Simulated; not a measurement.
CoPdO2, 4 atoms in the cell. It takes space group R-3m (No. 166, trigonal). The conventional cell has a = 2.863 Å, b = 2.863 Å, c = 17.873 Å, α = 90.00°, β = 90.00°, γ = 120.00°. Around Pd (site symmetry -3m) lie 2 O at 2.01 Å. Co (site symmetry -3m) has 6 O at 1.92 Å as nearest neighbours. O (site symmetry 3m) is surrounded by 3 Co at 1.92 Å and 1 Pd at 2.01 Å. The cell is a database's computed one.

* Program: an electronic-structure code
* Task: single point
* Functional: PBEsol
* Potentials or basis: all-electron LAPW, scalar-relativistic
* Cutoff: 452 eV (chosen from the basis error)
* Basis error allowed: 0.001 eV/atom
* k mesh: 11 × 11 × 11
* Occupations: fermi-dirac, width 0.05 eV
* Spin: collinear spin, ferromagnetic start
* Starting moments: [0.0, 2.0, 0.0, 0.0] μB

Potentials or basis: all-electron LAPW, scalar-relativistic.

Command:

```bash
$ dft run input.yaml --threads 4 --pin off --max-ram 12288MiB --backend cpu --events-out ev --progress --plain --runs-dir out
```

Hardware: 4 threads of Intel(R) Xeon(R) Processor @ 2.50GHz (Skylake/Cascade Lake), on a shared host.

Question: How long does it take, and how much memory?

Answer: Wall time 2.6 min on 4 threads of Intel(R) Xeon(R) Processor @ 2.50GHz (Skylake/Cascade Lake) (shared host), peak memory 1.8 GiB. Counts: scf iterations 18, plane waves 903, k points 146, bands 43.
